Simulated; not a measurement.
# CrAgSe2 (R3m): from the listed cell to zero pressure, part 3 of 4

Where does the pressure of CrAgSe2 (R3m) vanish?

DFT r²SCAN, scalar-relativistic, plane waves, PAW. Earlier steps stand in the parts before.

### 4 Next volume, run 3

The input, input.yaml:

```yaml
crystal:
  lattice:
    - [1.8706453082, 1.0800175722, 7.0397124242]
    - [-1.8706453082, 1.0800175722, 7.0397124242]
    - [0.0, -2.1600351445, 7.0397124242]
  atoms:
    - { symbol: Cr, position: [-0.0047491546, -0.0047491546, -0.0047491546], spin: 3.24 }
    - { symbol: Ag, position: [0.1462365142, 0.1462365142, 0.1462365142] }
    - { symbol: Se, position: [0.2663646983, 0.2663646983, 0.2663646983] }
    - { symbol: Se, position: [0.7291479419, 0.7291479419, 0.7291479419] }
basis:
  ecutwfc: 500
  ecutrho_ratio: 4
kpoints:
  mp_grid: { grid: [10, 10, 10] }
hamiltonian:
  xc: r2scan
scf:
  occupations: { method: gaussian, width: 0.05 }
output:
  forces: true
  stress: true
  eigenvalues: true
  populations: true
magnetization:
  spin_polarized: true
relax:
  f_tol: 0.01
  max_steps: 40
  cell: { stress_tol: 0.1, fix: [volume] }
```

Command:

```
$ dft run input.yaml --threads 8 --pin off --max-ram 22528MiB --backend cpu --events-out ev --progress --plain --runs-dir out
```

Standard output:

```text
Warning: RAYON_NUM_THREADS=8 ignored (pool sized by the plan → 8); use --threads N
basis.fft_grid_basis auto: the FFT boxes are laid along the combinations [[1, 0, -1], [0, 1, -1], [0, 0, 1]] of the cell's own vectors, 3.741, 3.741 and 7.364 Å long. The dense box has 30×30×54 points. Along the cell's own vectors, as sized, it would have 54×54×54, 3.24 times as many. Of the 6 symmetry operations that the crystal satisfies within crystal.symmetry.tolerance (time reversal apart; of a slab, those that keep its plane) the dense box along the cell's own vectors carries 6, and the one as laid loses 4 of those. basis.fft_grid_basis: typed keeps the cell's own vectors: state it where this run's energies or levels are differenced outside the engine with another run's, or held beside a run that keeps those vectors.
Engine: dft, x86_64-unknown-linux-gnu
Pseudopotentials: kind: paw
Pseudopotential: Cr, paw, valence charge 14, recommended cutoff 500 eV (meta_gga), Cr.paw
Pseudopotential: Ag, paw, valence charge 19, recommended cutoff 500 eV (meta_gga), Ag.paw
Pseudopotential: Se, paw, valence charge 16, recommended cutoff 500 eV (meta_gga), Se.paw
Functional definition: r2SCAN
  parameter k0 = 0.174
  parameter k1 = 0.065
  parameter a1 = 4.9479
  exchange = r2scan_x(k0 = k0, k1 = k1, a1 = a1)
  correlation = r2scan_c
Crystal: 4 atoms, lattice volume = 85.335 Å³
Basis set: ecut = 500 eV, 2173 PW (Γ), FFT grids on a1−a3, a2−a3, a3, exchange–correlation on 120×120×216 points (64 copies of the dense FFT grid, shifted against one another)
Bands: 41, of which v1, the nominal top of the filled ones, is band 33 counted from 1 (32 counted from 0)
Symmetry: 6 space group operations
Space group: R3m (ITA 160), of the structure as read, at distance tolerance 4.4e-5 Å
Magnetic group: BNS 160.65 (UNI 1295), of the structure as read, at distance tolerance 4.4e-5 Å
k-points: 116 of 1000 (time reversal used)
Non-local potential: Cr, projectors of the file, l = 0: 3, l = 1: 2, l = 2: 3, l = 3: 1
Non-local potential: Ag, projectors of the file, l = 0: 3, l = 1: 2, l = 2: 2, l = 3: 1
Non-local potential: Se, projectors of the file, l = 0: 2, l = 1: 2, l = 2: 3, l = 3: 1
PAW form: soft (Blöchl's): semilocal exchange-correlation on the pseudo side does not see the compensation charge
PAW frozen core: Cr, regenerated for the run's functional (the file was generated under x = pbe(κ = 0.804, μ = 0.2195149727645171), c = pbe(β = 0.06672455060314922))
PAW frozen core: Ag, regenerated for the run's functional (the file was generated under x = pbe(κ = 0.804, μ = 0.2195149727645171), c = pbe(β = 0.06672455060314922))
PAW frozen core: Se, regenerated for the run's functional (the file was generated under x = pbe(κ = 0.804, μ = 0.2195149727645171), c = pbe(β = 0.06672455060314922))
PAW one-centre angular grid: Cr, 590 points (default); XC on 160 Gauss nodes
PAW one-centre angular grid: Ag, 590 points (default); XC on 160 Gauss nodes
PAW one-centre angular grid: Se, 590 points (default); XC on 160 Gauss nodes
Initial density: superposition of atomic densities (chi_scale 0.1, normalization cell, long waves kept (reshape's long-wave potential 0.11 eV rms))
Starting moments: Σ|m| = 3.24 μB on 1 of 4 sites
Initial wavefunctions: pseudopotential atomic-orbital guess
Functional: x = r2scan, c = r2scan; τ floored in thin density (d = 2e-4 eV/Å³)
SCF iter   1: F=—  HF=-21945.450589 eV  |F-HF|=—  |Δ(HF+E_count)|=         —  Δρ=3.95e-2 (↑3.95e-2 ↓1.85e-2)  dr2=4.36e0  dr2_τ=1.97e-2  dr2_m=3.70e-1  M=3.008 μB ∫|m|=3.648 μB  β_m=1.00  ethr=3.10e-3  ⟨swp⟩=5.8  Hψ=32272  notcnv=0  defer=10
Mixer restart at iter 1: flushing history
preconditioner: auto → Kerker (q_TF=auto, 2.607 Å⁻¹)  [metal: Δε(μ)=0.011 eV  Ē_g=9.012 eV  σ=0.050 eV  W_gap=0.12  n_scr=28 (ndim 8)  ℏωp=21.6 eV  f_vac=0.055  D(μ)=0.14/eV (n_scr^D=0)]
spin=Collinear: Kerker preconditioning applied to the charge; magnetization (m = ρ↑ − ρ↓) channel mixes plain (no charge-response kernel on spin).
SCF iter   2: F=—  HF=-21945.382604 eV  |F-HF|=—  |Δ(HF+E_count)|=   6.80e-2  Δρ=1.43e-2 (↑1.42e-2 ↓1.43e-2)  dr2=2.19e0  dr2_τ=2.98e-3  dr2_m=6.94e-3  M=3.000 μB ∫|m|=3.647 μB  β_m=1.00  ethr=3.10e-3  ⟨swp⟩=2.0  Hψ=16145  notcnv=0  defer=673  κ⁻¹=1.0e0(r=1)
preconditioner: auto → Resta (q_TF=auto, 2.607 Å⁻¹)  ε∞=6.5  [insulator: Δε(μ)=0.262 eV  Ē_g=9.207 eV  σ=0.050 eV  W_gap=1.00  n_scr=28 (ndim 8)  ℏωp=21.6 eV  f_vac=0.054  D(μ)=0.00/eV (n_scr^D=0)  ε∞_Penn≈6.5]
spin=Collinear: Resta preconditioning applied to the charge; magnetization (m = ρ↑ − ρ↓) channel mixes plain (no charge-response kernel on spin).
SCF iter   3: F=—  HF=-21945.176487 eV  |F-HF|=—  |Δ(HF+E_count)|=   2.06e-1  Δρ=9.12e-3 (↑9.12e-3 ↓8.70e-3)  dr2=6.38e-1  dr2_τ=1.91e-3  dr2_m=1.70e-3  M=3.000 μB ∫|m|=3.615 μB  β_m=1.00  ethr=3.10e-3  ⟨swp⟩=2.0  Hψ=10810  notcnv=0  defer=673  κ⁻¹=1.5e-1(r=2)
SCF iter   4: F=—  HF=-21945.179907 eV  |F-HF|=—  |Δ(HF+E_count)|=   3.42e-3  Δρ=6.60e-3 (↑4.36e-3 ↓6.60e-3)  dr2=1.30e-1  dr2_τ=8.97e-4  dr2_m=2.15e-3  M=3.000 μB ∫|m|=3.610 μB  β_m=1.00  ethr=9.82e-4  ⟨swp⟩=2.1  Hψ=13207  notcnv=0  defer=648  κ⁻¹=1.9e-2(r=3)
SCF iter   5: F=—  HF=-21945.228541 eV  |F-HF|=—  |Δ(HF+E_count)|=         —  Δρ=2.61e-3 (↑2.61e-3 ↓1.70e-3)  dr2=1.99e-2  dr2_τ=1.18e-4  dr2_m=6.98e-4  M=3.000 μB ∫|m|=3.606 μB  β_m=1.00  ethr=2.00e-4  ⟨swp⟩=2.0  Hψ=14920  notcnv=0  defer=648
Mixer restart at iter 5: flushing history
SCF iter   6: F=—  HF=-21945.229982 eV  |F-HF|=—  |Δ(HF+E_count)|=   1.44e-3  Δρ=1.72e-3 (↑1.72e-3 ↓1.45e-3)  dr2=1.25e-2  dr2_τ=5.51e-5  dr2_m=4.50e-5  M=3.000 μB ∫|m|=3.594 μB  β_m=1.00  ethr=3.06e-5  ⟨swp⟩=2.0  Hψ=10472  notcnv=0  defer=648  κ⁻¹=1.0e0(r=1)
SCF iter   7: F=—  HF=-21945.230070 eV  |F-HF|=—  |Δ(HF+E_count)|=   8.82e-5  Δρ=6.89e-4 (↑6.50e-4 ↓6.89e-4)  dr2=1.05e-3  dr2_τ=1.03e-5  dr2_m=1.64e-4  M=3.000 μB ∫|m|=3.578 μB  β_m=1.00  ethr=1.92e-5  ⟨swp⟩=2.0  Hψ=15851  notcnv=0  defer=648  κ⁻¹=2.1e-2(r=2)
SCF iter   8: F=—  HF=-21945.230526 eV  |F-HF|=—  |Δ(HF+E_count)|=   4.56e-4  Δρ=5.71e-4 (↑5.71e-4 ↓3.57e-4)  dr2=8.43e-4  dr2_τ=8.21e-6  dr2_m=1.78e-5  M=3.000 μB ∫|m|=3.589 μB  β_m=1.00  ethr=1.61e-6  ⟨swp⟩=2.3  Hψ=16475  notcnv=0  defer=647  κ⁻¹=2.9e-3(r=3)
SCF iter   9: F=—  HF=-21945.230618 eV  |F-HF|=—  |Δ(HF+E_count)|=   9.25e-5  Δρ=5.12e-4 (↑5.12e-4 ↓3.45e-4)  dr2=7.34e-4  dr2_τ=6.94e-6  dr2_m=1.21e-5  M=3.000 μB ∫|m|=3.590 μB  β_m=1.00  ethr=1.30e-6  ⟨swp⟩=1.0  Hψ=9520  notcnv=0  defer=647  κ⁻¹=1.7e-4(r=4)
SCF iter  10: F=—  HF=-21945.231205 eV  |F-HF|=—  |Δ(HF+E_count)|=   5.87e-4  Δρ=1.20e-4 (↑1.06e-4 ↓1.20e-4)  dr2=6.53e-5  dr2_τ=5.57e-7  dr2_m=2.96e-7  M=3.000 μB ∫|m|=3.596 μB  β_m=1.00  ethr=1.13e-6  ⟨swp⟩=2.0  Hψ=13770  notcnv=0  defer=647  κ⁻¹=5.8e-6(r=5)
SCF iter  11: F=—  HF=-21945.231165 eV  |F-HF|=—  |Δ(HF+E_count)|=   4.03e-5  Δρ=6.38e-5 (↑5.51e-5 ↓6.38e-5)  dr2=8.62e-6  dr2_τ=2.18e-7  dr2_m=1.54e-7  M=3.000 μB ∫|m|=3.596 μB  β_m=1.00  ethr=1.01e-7  ⟨swp⟩=2.0  Hψ=12584  notcnv=0  defer=647  κ⁻¹=2.3e-6(r=6)
SCF iter  12: F=—  HF=-21945.231175 eV  |F-HF|=—  |Δ(HF+E_count)|=   1.03e-5  Δρ=4.96e-5 (↑4.96e-5 ↓3.32e-5)  dr2=4.88e-6  dr2_τ=5.37e-8  dr2_m=1.17e-7  M=3.000 μB ∫|m|=3.595 μB  β_m=1.00  ethr=1.33e-8  ⟨swp⟩=2.0  Hψ=16753  notcnv=0  defer=647  κ⁻¹=2.0e-6(r=7)
SCF iter  13: F=—  HF=-21945.231184 eV  |F-HF|=—  |Δ(HF+E_count)|=   9.12e-6  Δρ=1.97e-5 (↑1.59e-5 ↓1.97e-5)  dr2=1.17e-6  dr2_τ=1.02e-8  dr2_m=1.83e-8  M=3.000 μB ∫|m|=3.594 μB  β_m=1.00  ethr=7.51e-9  ⟨swp⟩=2.0  Hψ=14608  notcnv=0  defer=647  κ⁻¹=2.0e-6(r=8)
SCF iter  14: F=—  HF=-21945.231185 eV  |F-HF|=—  |Δ(HF+E_count)|=   1.27e-6  Δρ=1.00e-5 (↑1.00e-5 ↓7.63e-6)  dr2=1.83e-7  dr2_τ=2.45e-9  dr2_m=2.74e-8  M=3.000 μB ∫|m|=3.595 μB  β_m=1.00  ethr=1.79e-9  ⟨swp⟩=2.0  Hψ=16826  notcnv=0  defer=647  κ⁻¹=1.7e-6(r=8)
SCF iter  15: F=—  HF=-21945.231185 eV  |F-HF|=—  |Δ(HF+E_count)|=   2.02e-7  Δρ=3.35e-6 (↑3.35e-6 ↓2.77e-6)  dr2=2.44e-8  dr2_τ=2.77e-10  dr2_m=2.80e-9  M=3.000 μB ∫|m|=3.595 μB  β_m=1.00  ethr=2.81e-10  ⟨swp⟩=2.0  Hψ=16808  notcnv=0  defer=647  κ⁻¹=3.9e-6(r=8)
SCF iter  16: F=-21945.231185 eV  HF=-21945.231185 eV  |F-HF|=2.57e-9  |Δ(HF+E_count)|=   1.08e-8  Δρ=3.94e-6 (↑3.94e-6 ↓1.58e-6)  dr2=2.22e-8  dr2_τ=2.60e-10  dr2_m=3.44e-9  M=3.000 μB ∫|m|=3.595 μB  ethr=3.76e-11  ⟨swp⟩=7.5  Hψ=37020  notcnv=0
SCF 1 converged in 16 iterations: F = -21945.231185 eV  dr2 = 2.22e-8
relax step   1: F+E_penalty+E_count = -21945.23118538 eV  Δ(F+E_penalty+E_count) = +0.000e0 eV  max|allowed force component| = 2.088e-2 eV/Å  Δτ_max = 0.0000 Å  P = -0.450 GPa  Ω = 85.335 Å³  fix = [volume]  reactions: volume -0.450 GPa  (16 SCF iters, dr2 threshold 1.00e-7 eV, accepted)
[... 19 lines left out ...]
relax step   2: F+E_penalty+E_count = -21945.23120747 eV  Δ(F+E_penalty+E_count) = -2.209e-5 eV  max|allowed force component| = 1.803e-2 eV/Å  Δτ_max = 0.0035 Å  P = -0.514 GPa  Ω = 85.335 Å³  energy of the carried Pulay correction = +7.594e-18 eV  fix = [volume]  reactions: volume -0.514 GPa  (11 SCF iters, dr2 threshold 2.73e-8 eV, accepted)
[... 13 lines left out ...]
relax step   3: F+E_penalty+E_count = -21945.23124262 eV  Δ(F+E_penalty+E_count) = -3.515e-5 eV  max|allowed force component| = 2.738e-4 eV/Å  Δτ_max = 0.0016 Å  P = -0.486 GPa  Ω = 85.335 Å³  energy of the carried Pulay correction = +1.139e-15 eV  fix = [volume]  reactions: volume -0.486 GPa  (9 SCF iters, dr2 threshold 2.03e-8 eV, accepted)
[... 15 lines left out ...]
relax step   4: F+E_penalty+E_count = -21945.23124480 eV  Δ(F+E_penalty+E_count) = -2.188e-6 eV  max|allowed force component| = 2.696e-4 eV/Å  Δτ_max = 0.0000 Å  P = -0.486 GPa  Ω = 85.335 Å³  fix = [volume]  reactions: volume -0.486 GPa  stress off target by 2.20e-3 GPa on what of the cell is left free  SCF on the basis re-selected at this cell (its energy is not comparable with the rows above)  (10 SCF iters)
basis re-selected at this cell: Δ(F+E_penalty+E_count) = -2.188e-6 eV, ΔP = -0.000 GPa vs the last step (what re-selecting the basis moved, of the pressure what is left beyond the Pulay correction that the steps carried, after the strain that the cell walked since its last selection, with what the two solves' SCF thresholds leave and, on support functions, any second-order correction that the steps lacked; it is no measure of the basis error at this ecutwfc). This SCF's stress stands 2.20e-3 GPa from its target on what of the cell is left free (relax.cell.stress_tol is 1.00e-1 GPa) and its largest allowed force component is 2.70e-4 eV/Å (relax.f_tol is 1.00e-2 eV/Å): within both
SCF converged after 10 iterations
Stability not checked: this state was not tested for a lower state beside it, because the mixer in use, unlike msr1, does not test its closes by its own steps (another_mixer; see scf.mixing.algorithm and scf.lower_state_search)
Magnetization: 3.0000 μB (34.0000 up, 31.0000 down)
Absolute magnetization: 3.5837 μB (∫|ρ↑−ρ↓|, with the PAW one-centre terms)
Spin contamination: 0.1107 ħ² per cell (⟨S²⟩ above its minimum at these occupations)
Per-site moments (μB) at R_I (Å): [(2.9406537869808345, 1.0432022579324736), (-0.010436553515583763, 1.0463388232354869), (-0.11383908639186441, 1.0432022579324736), (-0.07386416895984546, 1.0666567771735858)]
Free energy (F): -21945.231245 eV
Harris-Foulkes:  -21945.231245 eV  (|F-HF|=1.46e-11)
Internal energy: -21945.231245 eV  (E = F + TS)
E sigma→0 (E₀):  -21945.231245 eV
Fermi energy:    10.516271 eV
--- Per-component energies (eV) ---
  E_band       = -1371.832570
  E_kinetic    = 1107.817339
  E_local      = -9357.895094  (includes V_loc(G=0)·N_el)
  E_nonlocal   = -1023.848804
  E_hartree    = 4399.767054
  E_xc         = -510.689531
  E_vxc        = -671.140629  (∫ρ·V_xc dr)
  E_paw        = -8980.466480  (= ΣΔE_a)
  E_vpaw       = -267.813449  (= ΣTr[D̂ρ^β])
  E_aug_tail   = -0.000133  (compensation charges beyond the density's cutoff)
  E_vtau       = 41.514061  (kinetic-family band-sum trace: ∫τ·v_τ [+ j·A + Jᵃ·Aᵃ] dr)
  E_ewald      = -7575.604417
  E_core_change = -4.311179  (= ΣΔE_core)
  E_smearing   = -0.000000  (= −TS)
  E_closure    = 0.000000  (closes the sum)
  Σ components = -21945.231245   (vs F -21945.231245, Δ=0.00e0)
--- Forces (eV/Å), atoms counted from 1 ---
  atom   1  Cr    -0.00000000     0.00000000    -0.00007034
  atom   2  Ag    -0.00000000    -0.00000000     0.00001911
  atom   3  Se    -0.00000000    -0.00000000     0.00026796
  atom   4  Se     0.00000000     0.00000000    -0.00022328
  max |Σ_I F_I| component: 6.56e-6 eV/Å
--- Stress (GPa, compression-positive) ---
       -0.486790       0.000000       0.000000
        0.000000      -0.486790      -0.000000
        0.000000      -0.000000      -0.483493
  P = ⅓ Tr σ = -0.4857 GPa (-4.857 kbar)
--- Band table (eV; the first three rows and the last of 232) ---
  k-point 0 ↑: bands = ["-83.4734", "-65.7198", "-46.1634", "-46.1035", "-46.1035", "-38.0269", "-38.0269", "-38.0237", "-38.0149", "-38.0149", "-37.8900", "-37.8816", "-37.8816", "-37.8515", "-37.8515", "-35.9022", "-35.8963", "-35.8963", "-4.2262", "-2.8986", "4.2424", "5.6999", "6.0528", "6.0528", "6.4314", "6.4314", "6.9712", "6.9712", "8.3672", "8.3672", "8.5084", "9.3728", "10.2312", "10.2312", "12.1977", "12.4396", "12.4396", "15.6673", "17.7075", "18.1739", "18.1739"]
[... 3 lines left out ...]
--- Relaxed structure (3 steps of the walk, 3 accepted, 1 SCFs on fresh bases) ---
  F+E_penalty+E_count = -21945.23124480 eV   max|allowed force component| = 2.696e-4 eV/Å   (the final SCF, on the basis selected at the relaxed cell)
  cell:  # Å, volume = 85.3352 Å³
    - [1.8698484494978418, 1.0795575056447024, 7.045713821087795]
    - [-1.8698484494978418, 1.0795575056447024, 7.045713821087795]
    - [6.813256179700066e-20, -2.159115011339448, 7.045713821080127]
  atoms:
    - { symbol: Cr, position: [-0.004763022556847463, -0.004763022556847463, -0.004763022556847463] }
    - { symbol: Ag, position: [0.146267056326213, 0.146267056326213, 0.146267056326213] }
    - { symbol: Se, position: [0.2662728276756118, 0.2662728276756118, 0.2662728276756118] }
    - { symbol: Se, position: [0.7292231383550227, 0.7292231383550227, 0.7292231383550226] }
--- Löwdin populations: 4 sites ---
  site symbol       q [e]    m [muB]
     0     Cr     13.2226     3.2416
     1     Ag     18.4693     0.0051
     2     Se     16.4751    -0.1851
     3     Se     16.6142    -0.1058
  spilling = 0.003366 (of n_electrons = 65.000000)
```

Run time: 71 s. Hardware: 8 threads of Intel Xeon 6975P-C (Granite Rapids), shared host; peak memory 1.3 GiB.

Step by step:

| step | energy from step 1 (meV/atom) | largest force component (eV/Å) | pressure (GPa) | volume (Å³/atom) |
| --- | --- | --- | --- | --- |
| 1 | 0.0 | 0.021 | -0.45 | 21.334 |
| 2 | 0.0 | 0.018 | -0.51 | 21.334 |
| 3 | 0.0 | 0.000 | -0.49 | 21.334 |
| 4 | 0.0 | 0.000 | -0.49 | 21.334 |

Step 1 is the start. Step 4 repeats the geometry before it on a plane-wave basis chosen anew for the final cell, which leaves the energy as it was. The run keeps the 6 symmetry operations that it found, so it can't reach a distortion that breaks them.

This gives: volume 21.334 Å³/atom, pressure -0.49 GPa, mesh gap 0.57 eV, moments in the atoms' spheres Cr 2.94; Se -0.11, -0.07 μB.

[end of part 3 of 4]
